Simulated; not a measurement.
# ScAsS: what a guessed cell relaxes into

Aim: relax a trial structure of ScAsS and see where it ends.

Program: an electronic-structure code. Level of theory: DFT PBE, scalar-relativistic, plane waves, PAW. These are calculated values, not measurements.

## 1. The starting structure

Symmetry: P-6m2, No. 187, hexagonal system. Conventional cell: a = 4.303 Å, b = 4.303 Å, c = 4.308 Å, α = 90.00°, β = 90.00°, γ = 120.00°. Sc (site symmetry -6m2) is surrounded by 6 S at 3.29 Å and 6 As at 3.29 Å. Around As (site symmetry -6m2) lie 3 S at 2.48 Å and 6 Sc at 3.29 Å. Around S (site symmetry -6m2) lie 3 As at 2.48 Å and 6 Sc at 3.29 Å.

Coordinates:

```xyz
3
Lattice="4.3034 0.0000 0.0000 -2.1517 3.7269 0.0000 0.0000 0.0000 4.3078" Properties=species:S:1:pos:R:3 pbc="T T T"
Sc    2.1517    1.2423    0.0000
As    0.0000    0.0000    2.1539
S     0.0000    2.4846    2.1539
```

A structure generator made this guess: species swapped into a database cell of GdZnSi (P-6m2, No. 187), with Sc on the Gd sites, S on the Zn sites and As on the Si sites. Its size is a rough estimate.

## 2. A first look at the guess

Input file input.yaml:

```yaml
crystal:
  lattice:
    - [4.30342961, 0.0, 0.0]
    - [-2.15171481, 3.72687937, 0.0]
    - [0.0, 0.0, 4.30779066]
  atoms:
    - { symbol: Sc, position: [0.66666667, 0.33333333, 0.0] }
    - { symbol: As, position: [0.0, 0.0, 0.5] }
    - { symbol: S, position: [0.33333333, 0.66666667, 0.5] }
basis:
  ecutwfc: 420
kpoints:
  mp_grid: { grid: [6, 6, 4] }
hamiltonian:
  xc: pbe
scf:
  occupations: { method: gaussian, width: 0.1 }
  lower_state_search: "off"
output:
  forces: true
  stress: true
  eigenvalues: true
```

Run with:

```console
dft run input.yaml --threads 1 --pin off --max-ram 2560MiB --backend cpu --events-out ev --progress --plain --runs-dir out
```

The log of the run (excerpt; [...] marks lines left out):

```text
[...]
SCF converged after 8 iterations
Free energy (F): -7894.084947 eV
[...]
E sigma→0 (E₀):  -7894.079368 eV
Entropy (-TS):   -0.011158 eV (-3.719 meV/atom)
Fermi energy:    9.215273 eV
[...]
--- Forces (eV/Å), atoms counted from 1 ---
  atom   1  Sc    -0.00000000    -0.00000000     0.00000000
  atom   2  As    -0.00000000     0.00000000     0.00000000
  atom   3  S      0.00000000     0.00000000     0.00000000
[...]
--- Stress (GPa, compression-positive) ---
        1.439763       0.000000       0.000000
        0.000000       1.439763       0.000000
        0.000000       0.000000     -17.951433
  P = ⅓ Tr σ = -5.0240 GPa (-50.240 kbar)
--- Band table (eV; the first three rows and the last of 21) ---
  k-point 0: bands = ["-41.9850", "-26.9797", "-26.9797", "-26.8833", "-26.8833", "-26.8528", "-20.5936", "-20.5936", "-20.5127", "-6.1652", "0.8505", "3.9877", "3.9877", "4.6630", "7.9990", "8.6250", "8.6250", "9.8183", "9.8967", "9.8967"]
[...]
```

Run time: 6.5 s. Hardware: 1 thread of Intel Xeon at 2.50GHz (Skylake/Cascade Lake), shared host; peak memory 0.38 GiB.

From the probe: pressure -5.0 GPa, largest force 0.00 eV/Å, gap on this mesh none (metal). A guess like this is first relaxed loosely on the coarse mesh.

## 3. Coarse relaxation

Edit input.yaml of step 2 so:

```diff
@@ -22 +22,6 @@
   eigenvalues: true
+relax:
+  adjacent_minimum: "off"
+  f_tol: 0.04
+  max_steps: 70
+  cell: { stress_tol: 0.4 }
```

Run with:

```console
dft run input.yaml --threads 1 --pin off --max-ram 2560MiB --backend cpu --events-out ev --progress --plain --runs-dir out
```

The log of the run:

```text
Warning: RAYON_NUM_THREADS=1 ignored (pool sized by the plan → 1); use --threads N
Engine: dft, x86_64-unknown-linux-gnu
Pseudopotentials: kind: paw
Pseudopotential: Sc, paw, valence charge 11, recommended cutoff 420 eV (normal), Sc.paw
Pseudopotential: As, paw, valence charge 15, recommended cutoff 420 eV (normal), As.paw
Pseudopotential: S, paw, valence charge 6, recommended cutoff 420 eV (normal), S.paw
Functional definition: PBE
  parameter kappa = 0.804
  parameter beta = 0.06672455060314922
  exchange = pbe_x(kappa = kappa, mu = beta*pi^2/3)
  correlation = pbe_c(beta = beta)
Crystal: 3 atoms, lattice volume = 69.090 Å³
Basis set: ecut = 420 eV, 1317 PW (Γ), exchange–correlation on 60×60×60 points (8 copies of the dense FFT grid, shifted against one another)
Bands: 20, of which v1, the nominal top of the filled ones, is band 16 counted from 1 (15 counted from 0)
Symmetry: 12 space group operations
Space group: P-6m2 (ITA 187), of the structure as read, at distance tolerance 4.1e-5 Å
k-points: 21 of 144 (time reversal used)
Non-local potential: Sc, projectors of the file, l = 0: 3, l = 1: 2, l = 2: 3, l = 3: 1
Non-local potential: As, projectors of the file, l = 0: 2, l = 1: 2, l = 2: 3, l = 3: 1
Non-local potential: S, projectors of the file, l = 0: 2, l = 1: 2, l = 2: 2
PAW form: soft (Blöchl's): semilocal exchange-correlation on the pseudo side does not see the compensation charge
PAW one-centre angular grid: Sc, 590 points (default); XC on 64 Gauss nodes
PAW one-centre angular grid: As, 590 points (default); XC on 64 Gauss nodes
PAW one-centre angular grid: S, 110 points (default); XC on 64 Gauss nodes
Initial density: superposition of atomic densities (neutral atoms: chi_scale 0, normalization atom), corrected by the library's trained network
Initial wavefunctions: pseudopotential atomic-orbital guess
Functional: x = pbe(κ = 0.804, μ = 0.2195149727645171), c = pbe(β = 0.06672455060314922)
SCF iter   1: F=—  HF=-7894.097385 eV  |F-HF|=—  |Δ(HF+E_count)|=         —  Δρ=7.24e-3  dr2=8.76e-2  ethr=1.77e-3  ⟨swp⟩=5.1  Hψ=1807  notcnv=0
preconditioner: auto → Kerker (q_TF=auto, 2.400 Å⁻¹)  [metal: Δε(μ)=0.069 eV  Ē_g=6.894 eV  σ=0.100 eV  W_gap=0.37  n_scr=20 (ndim 8)  ℏωp=16.7 eV  f_vac=0.000  D(μ)=1.86/eV (n_scr^D=8)]
SCF iter   2: F=—  HF=-7894.086715 eV  |F-HF|=—  |Δ(HF+E_count)|=   1.07e-2  Δρ=3.20e-3  dr2=9.15e-3  ethr=2.74e-4  ⟨swp⟩=2.0  Hψ=658  notcnv=0  defer=3
SCF iter   3: F=—  HF=-7894.085618 eV  |F-HF|=—  |Δ(HF+E_count)|=   1.10e-3  Δρ=1.46e-3  dr2=2.82e-3  ethr=2.86e-5  ⟨swp⟩=2.0  Hψ=512  notcnv=0  defer=3
SCF iter   4: F=—  HF=-7894.085021 eV  |F-HF|=—  |Δ(HF+E_count)|=   5.96e-4  Δρ=3.96e-4  dr2=2.68e-4  ethr=8.81e-6  ⟨swp⟩=2.0  Hψ=549  notcnv=0  defer=3
SCF iter   5: F=—  HF=-7894.084950 eV  |F-HF|=—  |Δ(HF+E_count)|=   7.19e-5  Δρ=1.93e-4  dr2=4.47e-5  ethr=8.39e-7  ⟨swp⟩=2.0  Hψ=734  notcnv=0  defer=3
SCF iter   6: F=—  HF=-7894.084947 eV  |F-HF|=—  |Δ(HF+E_count)|=   2.83e-6  Δρ=5.75e-5  dr2=3.96e-6  ethr=1.40e-7  ⟨swp⟩=2.0  Hψ=735  notcnv=0  defer=2
SCF iter   7: F=—  HF=-7894.084947 eV  |F-HF|=—  |Δ(HF+E_count)|=   2.40e-7  Δρ=1.75e-5  dr2=3.96e-7  ethr=1.24e-8  ⟨swp⟩=2.9  Hψ=722  notcnv=0  defer=2
SCF iter   8: F=-7894.084947 eV  HF=-7894.084947 eV  |F-HF|=1.61e-8  |Δ(HF+E_count)|=   1.89e-8  Δρ=6.19e-6  dr2=5.20e-8  ethr=3.13e-10  ⟨swp⟩=4.5  Hψ=1364  notcnv=0
SCF 1 converged in 8 iterations: F = -7894.084947 eV  dr2 = 5.20e-8
relax step   1: F+E_penalty+E_count = -7894.08494698 eV  Δ(F+E_penalty+E_count) = +0.000e0 eV  max|allowed force component| = 2.591e-16 eV/Å  Δτ_max = 0.0000 Å  P = -5.024 GPa  Ω = 69.090 Å³  (8 SCF iters, dr2 threshold 1.00e-7 eV, accepted)
Crystal: 3 atoms, lattice volume = 66.360 Å³
Basis set: ecut = 420 eV, 1291 PW (Γ), exchange–correlation on 60×60×60 points (8 copies of the dense FFT grid, shifted against one another)
Initial density: handed on by an earlier stage of this run
Initial wavefunctions: those handed on with the density
iter 1 solved again at ethr=2.42e-5 eV; its pass at ethr=3.10e-3 eV (dr2=7.73e-3 eV) is discarded
SCF iter   1: F=—  HF=-7894.458903 eV  |F-HF|=—  |Δ(HF+E_count)|=         —  Δρ=2.79e-3  dr2=7.65e-3  ethr=2.42e-5  ⟨swp⟩=1.7  Hψ=2530  notcnv=0
preconditioner: auto → Resta (q_TF=auto, 2.416 Å⁻¹)  ε∞=7.1  [insulator: Δε(μ)=0.140 eV  Ē_g=6.902 eV  σ=0.100 eV  W_gap=0.66  n_scr=20 (ndim 8)  ℏωp=17.1 eV  f_vac=0.000  D(μ)=1.43/eV (n_scr^D=8)  ε∞_Penn≈7.1]
SCF iter   2: F=—  HF=-7894.457513 eV  |F-HF|=—  |Δ(HF+E_count)|=   1.39e-3  Δρ=1.44e-3  dr2=2.21e-3  ethr=2.39e-5  ⟨swp⟩=1.6  Hψ=439  notcnv=0
SCF iter   3: F=—  HF=-7894.456965 eV  |F-HF|=—  |Δ(HF+E_count)|=   5.48e-4  Δρ=2.97e-4  dr2=1.14e-4  ethr=6.90e-6  ⟨swp⟩=2.0  Hψ=500  notcnv=0
SCF iter   4: F=—  HF=-7894.456949 eV  |F-HF|=—  |Δ(HF+E_count)|=   1.59e-5  Δρ=8.37e-5  dr2=7.94e-6  ethr=3.57e-7  ⟨swp⟩=2.0  Hψ=734  notcnv=0
SCF iter   5: F=—  HF=-7894.456947 eV  |F-HF|=—  |Δ(HF+E_count)|=   1.63e-6  Δρ=4.41e-5  dr2=1.79e-6  ethr=2.48e-8  ⟨swp⟩=2.0  Hψ=737  notcnv=0
SCF iter   6: F=-7894.456947 eV  HF=-7894.456947 eV  |F-HF|=4.67e-8  |Δ(HF+E_count)|=   2.19e-7  Δρ=1.37e-5  dr2=1.79e-7  ethr=9.37e-10  ⟨swp⟩=3.0  Hψ=1850  notcnv=0
SCF 2 converged in 6 iterations: F = -7894.456947 eV  dr2 = 1.79e-7
relax step   2: F+E_penalty+E_count = -7894.45694695 eV  Δ(F+E_penalty+E_count) = -3.720e-1 eV  max|allowed force component| = 1.573e-16 eV/Å  Δτ_max = 0.0000 Å  P = -4.658 GPa  Ω = 66.360 Å³  energy of the carried Pulay correction = +2.786e-4 eV  (6 SCF iters, dr2 threshold 3.00e-7 eV, accepted)
Crystal: 3 atoms, lattice volume = 63.396 Å³
Basis set: ecut = 420 eV, 1243 PW (Γ), exchange–correlation on 60×60×60 points (8 copies of the dense FFT grid, shifted against one another)
iter 1 solved again at ethr=2.36e-5 eV; its pass at ethr=3.10e-3 eV (dr2=7.56e-3 eV) is discarded
SCF iter   1: F=—  HF=-7894.784624 eV  |F-HF|=—  |Δ(HF+E_count)|=         —  Δρ=2.72e-3  dr2=7.39e-3  ethr=2.36e-5  ⟨swp⟩=2.1  Hψ=2688  notcnv=0
preconditioner: auto → Resta (q_TF=auto, 2.434 Å⁻¹)  ε∞=7.2  [insulator: Δε(μ)=0.155 eV  Ē_g=7.035 eV  σ=0.100 eV  W_gap=0.73  n_scr=20 (ndim 8)  ℏωp=17.4 eV  f_vac=0.000  D(μ)=1.53/eV (n_scr^D=8)  ε∞_Penn≈7.2]
SCF iter   2: F=—  HF=-7894.783367 eV  |F-HF|=—  |Δ(HF+E_count)|=   1.26e-3  Δρ=1.60e-3  dr2=2.61e-3  ethr=2.31e-5  ⟨swp⟩=1.1  Hψ=423  notcnv=0
SCF iter   3: F=—  HF=-7894.782740 eV  |F-HF|=—  |Δ(HF+E_count)|=   6.26e-4  Δρ=2.47e-4  dr2=6.88e-5  ethr=8.15e-6  ⟨swp⟩=2.0  Hψ=517  notcnv=0
SCF iter   4: F=—  HF=-7894.782725 eV  |F-HF|=—  |Δ(HF+E_count)|=   1.54e-5  Δρ=9.61e-5  dr2=1.08e-5  ethr=2.15e-7  ⟨swp⟩=2.0  Hψ=737  notcnv=0
SCF iter   5: F=—  HF=-7894.782715 eV  |F-HF|=—  |Δ(HF+E_count)|=   9.95e-6  Δρ=4.44e-5  dr2=1.39e-6  ethr=3.38e-8  ⟨swp⟩=2.0  Hψ=736  notcnv=0
SCF iter   6: F=-7894.782716 eV  HF=-7894.782716 eV  |F-HF|=5.81e-9  |Δ(HF+E_count)|=   6.18e-7  Δρ=9.69e-6  dr2=6.70e-8  ethr=9.37e-10  ⟨swp⟩=6.0  Hψ=2065  notcnv=0
SCF 3 converged in 6 iterations: F = -7894.782716 eV  dr2 = 6.70e-8
relax step   3: F+E_penalty+E_count = -7894.78271557 eV  Δ(F+E_penalty+E_count) = -3.258e-1 eV  max|allowed force component| = 1.049e-16 eV/Å  Δτ_max = 0.0000 Å  P = -3.612 GPa  Ω = 63.396 Å³  energy of the carried Pulay correction = +5.992e-4 eV  (6 SCF iters, dr2 threshold 3.00e-7 eV, accepted)
[... 12 lines left out ...]
relax step   4: F+E_penalty+E_count = -7895.03237514 eV  Δ(F+E_penalty+E_count) = -2.497e-1 eV  max|allowed force component| = 5.397e-17 eV/Å  Δτ_max = 0.0000 Å  P = -2.134 GPa  Ω = 60.520 Å³  energy of the carried Pulay correction = +9.251e-4 eV  (7 SCF iters, dr2 threshold 3.00e-7 eV, accepted)
[... 12 lines left out ...]
relax step   5: F+E_penalty+E_count = -7895.22487095 eV  Δ(F+E_penalty+E_count) = -1.925e-1 eV  max|allowed force component| = 4.780e-17 eV/Å  Δτ_max = 0.0000 Å  P = -0.959 GPa  Ω = 58.158 Å³  energy of the carried Pulay correction = +1.199e-3 eV  (7 SCF iters, dr2 threshold 3.00e-7 eV, accepted)
[... 11 lines left out ...]
relax step   6: F+E_penalty+E_count = -7895.34402597 eV  Δ(F+E_penalty+E_count) = -1.192e-1 eV  max|allowed force component| = 9.213e-17 eV/Å  Δτ_max = 0.0000 Å  P = +0.890 GPa  Ω = 55.846 Å³  energy of the carried Pulay correction = +1.478e-3 eV  (6 SCF iters, dr2 threshold 3.00e-7 eV, accepted)
[... 11 lines left out ...]
relax step   7: F+E_penalty+E_count = -7895.31728729 eV  Δ(F+E_penalty+E_count) = +2.674e-2 eV  max|allowed force component| = 1.272e-16 eV/Å  Δτ_max = 0.0000 Å  P = -0.529 GPa  Ω = 56.344 Å³  energy of the carried Pulay correction = +1.395e-3 eV  (6 SCF iters, dr2 threshold 3.00e-7 eV, rejected (line search))
[... 11 lines left out ...]
relax step   8: F+E_penalty+E_count = -7895.34921988 eV  Δ(F+E_penalty+E_count) = -5.194e-3 eV  max|allowed force component| = 5.243e-17 eV/Å  Δτ_max = 0.0000 Å  P = -0.198 GPa  Ω = 56.480 Å³  energy of the carried Pulay correction = +1.389e-3 eV  (6 SCF iters, accepted)
Basis set: ecut = 420 eV, 1109 PW (Γ), exchange–correlation on 60×60×48 points (8 copies of the dense FFT grid, shifted against one another)
Initial wavefunctions: pseudopotential atomic-orbital guess (no wavefunctions were taken with the density)
iter 1 solved again at ethr=4.07e-8 eV; its pass at ethr=3.10e-3 eV (dr2=1.30e-5 eV) is discarded
SCF iter   1: F=—  HF=-7895.348832 eV  |F-HF|=—  |Δ(HF+E_count)|=         —  Δρ=1.20e-4  dr2=8.66e-7  ethr=4.07e-8  ⟨swp⟩=3.0  Hψ=2869  notcnv=0
preconditioner: auto → none  [metal: Δε(μ)=0.090 eV  Ē_g=7.304 eV  σ=0.100 eV  W_gap=0.40  n_scr=8 (ndim 8)  ℏωp=18.5 eV  f_vac=0.000  D(μ)=1.93/eV (n_scr^D=8)]
SCF iter   2: F=—  HF=-7895.348855 eV  |F-HF|=—  |Δ(HF+E_count)|=   2.28e-5  Δρ=5.98e-5  dr2=2.29e-7  ethr=2.71e-9  ⟨swp⟩=2.9  Hψ=850  notcnv=0
SCF iter   3: F=—  HF=-7895.348856 eV  |F-HF|=—  |Δ(HF+E_count)|=   1.06e-6  Δρ=1.30e-5  dr2=1.72e-8  ethr=7.17e-10  ⟨swp⟩=2.0  Hψ=548  notcnv=0
iter 4 did not close the SCF: its close was put off for the readings that it lacked (scf_convergence_deferred on its scf_iter line)
SCF iter   4: F=-7895.348856 eV  HF=-7895.348856 eV  |F-HF|=7.99e-10  |Δ(HF+E_count)|=   5.13e-8  Δρ=1.69e-6  dr2=4.61e-10  ethr=5.38e-11  ⟨swp⟩=2.0  Hψ=737  notcnv=0
iter 5 did not close the SCF: its close was put off for the readings that it lacked (scf_convergence_deferred on its scf_iter line)
SCF iter   5: F=-7895.348856 eV  HF=-7895.348856 eV  |F-HF|=3.55e-11  |Δ(HF+E_count)|=  9.33e-10  Δρ=3.55e-7  dr2=2.03e-11  ethr=1.44e-12  ⟨swp⟩=2.1  Hψ=554  notcnv=0
SCF iter   6: F=-7895.348856 eV  HF=-7895.348856 eV  |F-HF|=9.09e-13  |Δ(HF+E_count)|=  3.82e-11  Δρ=5.38e-8  dr2=5.76e-13  ethr=1.00e-12  ⟨swp⟩=2.0  Hψ=1127  notcnv=0
SCF 9 converged in 6 iterations: F = -7895.348856 eV  dr2 = 5.76e-13
relax step   9: F+E_penalty+E_count = -7895.34885639 eV  Δ(F+E_penalty+E_count) = +3.635e-4 eV  max|allowed force component| = 7.093e-17 eV/Å  Δτ_max = 0.0000 Å  P = -0.201 GPa  Ω = 56.480 Å³  stress off target by 2.46e-1 GPa  SCF on the basis re-selected at this cell (its energy is not comparable with the rows above)  (6 SCF iters)
basis re-selected at this cell: Δ(F+E_penalty+E_count) = +3.635e-4 eV, ΔP = -0.002 GPa vs the last step (what re-selecting the basis moved, of the pressure what is left beyond the Pulay correction that the steps carried, after the strain that the cell walked since its last selection, with what the two solves' SCF thresholds leave and, on support functions, any second-order correction that the steps lacked; it is no measure of the basis error at this ecutwfc). The dense FFT grid was sized anew with the basis: this SCF ran on 30×30×24 points, the steps before it on 30×30×30, so part of this shift can come from that change (see relax.cell in the input reference). This SCF's stress stands 2.46e-1 GPa from its target on what of the cell is left free (relax.cell.stress_tol is 4.00e-1 GPa) and its largest allowed force component is 7.09e-17 eV/Å (relax.f_tol is 4.00e-2 eV/Å): within both
SCF converged after 6 iterations
Free energy (F): -7895.348856 eV
Harris-Foulkes:  -7895.348856 eV  (|F-HF|=9.09e-13)
Internal energy: -7895.339195 eV  (E = F + TS)
E sigma→0 (E₀):  -7895.344025 eV
Entropy (-TS):   -0.009662 eV (-3.221 meV/atom)
Fermi energy:    11.320437 eV
--- Per-component energies (eV) ---
  E_band       = -350.956800
  E_kinetic    = 470.868739
  E_local      = -2555.856186  (includes V_loc(G=0)·N_el)
  E_nonlocal   = -559.340358
  E_hartree    = 1239.226779
  E_xc         = -281.987723
  E_vxc        = -297.630224  (∫ρ·V_xc dr)
  E_paw        = -3389.884859  (= ΣΔE_a)
  E_vpaw       = 112.547664  (= ΣTr[D̂ρ^β])
  E_aug_tail   = 0.000018  (compensation charges beyond the density's cutoff)
  E_ewald      = -2818.365605
  E_smearing   = -0.009662  (= −TS)
  E_closure    = -0.000000  (closes the sum)
  Σ components = -7895.348856   (vs F -7895.348856, Δ=0.00e0)
--- Forces (eV/Å), atoms counted from 1 ---
  atom   1  Sc     0.00000000    -0.00000000     0.00000000
  atom   2  As    -0.00000000     0.00000000     0.00000000
  atom   3  S     -0.00000000    -0.00000000     0.00000000
  max |Σ_I F_I| component: 1.20e-16 eV/Å
--- Stress (GPa, compression-positive) ---
       -0.177572      -0.000000       0.000000
       -0.000000      -0.177572       0.000000
        0.000000       0.000000      -0.246455
  P = ⅓ Tr σ = -0.2005 GPa (-2.005 kbar)
--- Band table (eV; the first three rows and the last of 21) ---
  k-point 0: bands = ["-39.0118", "-24.4790", "-24.4790", "-24.4444", "-24.4444", "-24.4396", "-17.6091", "-17.6091", "-17.5356", "-3.7982", "2.1056", "5.8423", "5.8423", "9.6741", "10.0838", "10.0838", "10.4859", "13.2224", "13.2224", "13.8907"]
  k-point 1: bands = ["-39.0010", "-24.4787", "-24.4787", "-24.4466", "-24.4466", "-24.4322", "-17.6511", "-17.5960", "-17.5960", "-3.3249", "2.5970", "6.3320", "6.3320", "6.6347", "9.6184", "9.6184", "11.4501", "12.2808", "12.9033", "12.9033"]
  k-point 2: bands = ["-38.9901", "-24.4784", "-24.4784", "-24.4488", "-24.4488", "-24.4249", "-17.7645", "-17.5828", "-17.5828", "-2.7312", "3.3183", "4.5766", "6.9760", "6.9760", "9.3027", "9.3027", "9.7409", "11.7181", "11.7181", "14.4510"]
  k-point 20: bands = ["-38.9896", "-24.4783", "-24.4782", "-24.4490", "-24.4486", "-24.4244", "-17.7584", "-17.5912", "-17.5900", "-1.8282", "0.4864", "5.4686", "6.2770", "7.0212", "9.6239", "10.1803", "11.9203", "13.2154", "13.3215", "13.5237"]
--- Relaxed structure (8 steps of the walk, 7 accepted, 1 SCFs on fresh bases) ---
  F+E_penalty+E_count = -7895.34885639 eV   max|allowed force component| = 7.093e-17 eV/Å   (the final SCF, on the basis selected at the relaxed cell)
  cell:  # Å, volume = 56.4802 Å³
    - [4.487099274968824, 3.0099575418585822e-9, 0.0]
    - [-2.2435496400911115, 3.8859419599207587, 0.0]
    - [0.0, 0.0, 3.239174449303505]
  atoms:
    - { symbol: Sc, position: [0.6666666666666666, 0.3333333333333333, 0.0] }
    - { symbol: As, position: [-2.242895779352554e-34, -3.789627960526634e-34, 0.5] }
    - { symbol: S, position: [0.33333333333333326, 0.6666666666666665, 0.5] }
```

Run time: 66 s. Hardware: 1 thread of Intel Xeon at 2.50GHz (Skylake/Cascade Lake), shared host; peak memory 0.39 GiB.

Relaxation path:

| step | energy from step 1 (eV/cell) | largest force component (eV/Å) | pressure (GPa) | volume (Å³) |
| --- | --- | --- | --- | --- |
| 1 | 0.0000 | 0.0000 | -5.02 | 69.09 |
| 2 | -0.3720 | 0.0000 | -4.66 | 66.36 |
| 3 | -0.6978 | 0.0000 | -3.61 | 63.40 |
| 4 | -0.9474 | 0.0000 | -2.13 | 60.52 |
| 5 | -1.1399 | 0.0000 | -0.96 | 58.16 |
| 6 | -1.2591 | 0.0000 | 0.89 | 55.85 |
| 7 | -1.2323 | 0.0000 | -0.53 | 56.34 |
| 8 | -1.2643 | 0.0000 | -0.20 | 56.48 |
| 9 | -1.2639 | 0.0000 | -0.20 | 56.48 |

Step 1 is the start. Step 9 repeats the geometry before it on a plane-wave basis chosen anew for that cell, so its energy need not be comparable with the rows above. Step 7 was tried and not accepted.

|  | before | after | change |
| --- | --- | --- | --- |
| a (Å) | 4.303 | 4.487 | +4.3 % |
| b (Å) | 4.303 | 4.487 | +4.3 % |
| c (Å) | 4.308 | 3.239 | -24.8 % |
| volume (Å³/atom) | 23.03 | 18.83 | -18.3 % |
| shortest distance (Å) | 2.485 | 2.591 | +4.3 % |
| space group (0.01 Å) | P-6m2 | P-6m2 | same |

The run keeps the 12 symmetry operations of the start, so it could not have lowered the symmetry.

## 4. Another rough relaxation

The end of the coarse run is made exact in the group found at a tolerance of 0.06 Å and reduced to its primitive cell.

Input file input.yaml:

```yaml
crystal:
  lattice:
    - [4.487099275, 0.0, 0.0]
    - [-2.2435496375, 3.8859419614, 0.0]
    - [0.0, 0.0, 3.2391744493]
  atoms:
    - { symbol: Sc, position: [0.6666666667, 0.3333333333, 0.0] }
    - { symbol: As, position: [0.0, 0.0, 0.5] }
    - { symbol: S, position: [0.3333333333, 0.6666666667, 0.5] }
basis:
  ecutwfc: 420
kpoints:
  mp_grid: { grid: [6, 6, 6] }
hamiltonian:
  xc: pbe
scf:
  occupations: { method: gaussian, width: 0.1 }
  lower_state_search: "off"
output:
  forces: true
  stress: true
  eigenvalues: true
relax:
  adjacent_minimum: "off"
  f_tol: 0.04
  max_steps: 70
  cell: { stress_tol: 0.4 }
```

Run with:

```console
dft run input.yaml --threads 1 --pin off --max-ram 2560MiB --backend cpu --events-out ev --progress --plain --runs-dir out
```

The log of the run (excerpt; [...] marks lines left out):

```text
Warning: RAYON_NUM_THREADS=1 ignored (pool sized by the plan → 1); use --threads N
[...]
[... 5 set-up lines as earlier in the session ...]
[...]
Crystal: 3 atoms, lattice volume = 56.480 Å³
[...]
  F+E_penalty+E_count = -7895.29352468 eV   max|allowed force component| = 1.480e-16 eV/Å   (the final SCF, on the basis selected at the relaxed cell)
  cell:  # Å, volume = 56.6114 Å³
    - [4.471043059533868, 0.0, 0.0]
    - [-2.235521529766934, 3.87203687097043, 0.0]
    - [0.0, 0.0, 3.2700601702723278]
  atoms:
    - { symbol: Sc, position: [0.6666666666666666, 0.3333333333333333, 0.0] }
    - { symbol: As, position: [-4.051208894986359e-34, -8.150108336343453e-34, 0.5] }
    - { symbol: S, position: [0.3333333333333333, 0.6666666666666666, 0.5] }
```

Run time: 29 s. Hardware: 1 thread of Intel Xeon at 2.50GHz (Skylake/Cascade Lake), shared host; peak memory 0.4 GiB.

Step by step:

```
step  E - E(step 1) (eV/cell)  largest force component (eV/Å)  pressure (GPa)  volume (Å³)
   1                   0.0000                          0.0000           -0.14        56.48
   2                   0.0014                          0.0000           -0.38        56.97
   3                  -0.0031                          0.0000           -0.12        56.61
   4                  -0.0031                          0.0000           -0.12        56.61
```

Step 1 is the start. Step 4 repeats the geometry before it on a plane-wave basis chosen anew for that cell, so its energy need not be comparable with the rows above. Step 2 was tried and not accepted.

|  | before | after | change |
| --- | --- | --- | --- |
| a (Å) | 4.487 | 4.471 | -0.4 % |
| b (Å) | 4.487 | 4.471 | -0.4 % |
| c (Å) | 3.239 | 3.270 | +1.0 % |
| volume (Å³/atom) | 18.83 | 18.87 | +0.2 % |
| shortest distance (Å) | 2.591 | 2.581 | -0.4 % |
| space group (0.01 Å) | P-6m2 | P-6m2 | same |

The run keeps the 12 symmetry operations of the start, so it could not have lowered the symmetry.

(Continued in part 2 of 2.)
